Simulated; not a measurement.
# Sr⁹⁺ in [Ar] 3d10 4s1: an all-electron calculation

What are the levels of the strontium ion Sr9+, how large are its shells, and how does its energy divide?

The numbers are computed with a radial shooting solver on a logarithmic mesh, Libxc functionals (Dirac Kohn-Sham, AM05, spin-unpolarised, spherical densities, point nucleus), except any that are marked as measured or tabulated.

### 1 What is computed

```
element       : strontium (Z = 38)
charge        : +9
electrons     : 29
configuration : [Ar] 3d10 4s1
```

Outer shells as boxes (Hund's rule):

Sr⁹⁺
```
[Ar] core
3d [↑↓][↑↓][↑↓][↑↓][↑↓]
4s [↑ ]
```

### 2 The calculation

The run's settings:

```text
Z 38
configuration [Ar] 3d10 4s1
relativity Dirac
functional am05,am05
spin unpolarised
j_filling average
nucleus point
c 137.035999084
```

Run with:

```sh
$ python run_ks.py task.json out
```

The same process makes all the runs of this session.

**Question.** What will this run give?

The runs gave:

```
                        quantity                   value
                    total energy     -3152.02442 hartree
exchange-correlation share of it                  3.08 %
                            −T/E                  1.0300
          highest occupied level       4s1/2, -168.73 eV
    most extended occupied level  4s1/2, <r> = 1.17 bohr
 radius at density 0.001 e/bohr³               2.17 bohr
    maxima of the radial density                       3
         ionisation energy, NIST         177.3 (exp.) eV
```

**Reading.** 4 principal shells are occupied and 3 maxima appear in the radial density; where shells overlap, one shows as a shoulder or not at all. −T/E is 1.030: with relativity the kinetic term as defined here no longer equals −E. Minus the highest eigenvalue, 168.73 eV, is 95 % of the tabulated ionisation energy (177.3 eV). Spin polarisation and multiplet splitting are left out.

**Sources of the measured values.**

From NIST: ionisation energy of Sr⁹⁺ 177.3 ± 0.06 eV.

Run time: the run behind this took 0.13 s on one thread of Arm Neoverse N1. The host was shared with other jobs, which can slow a run.
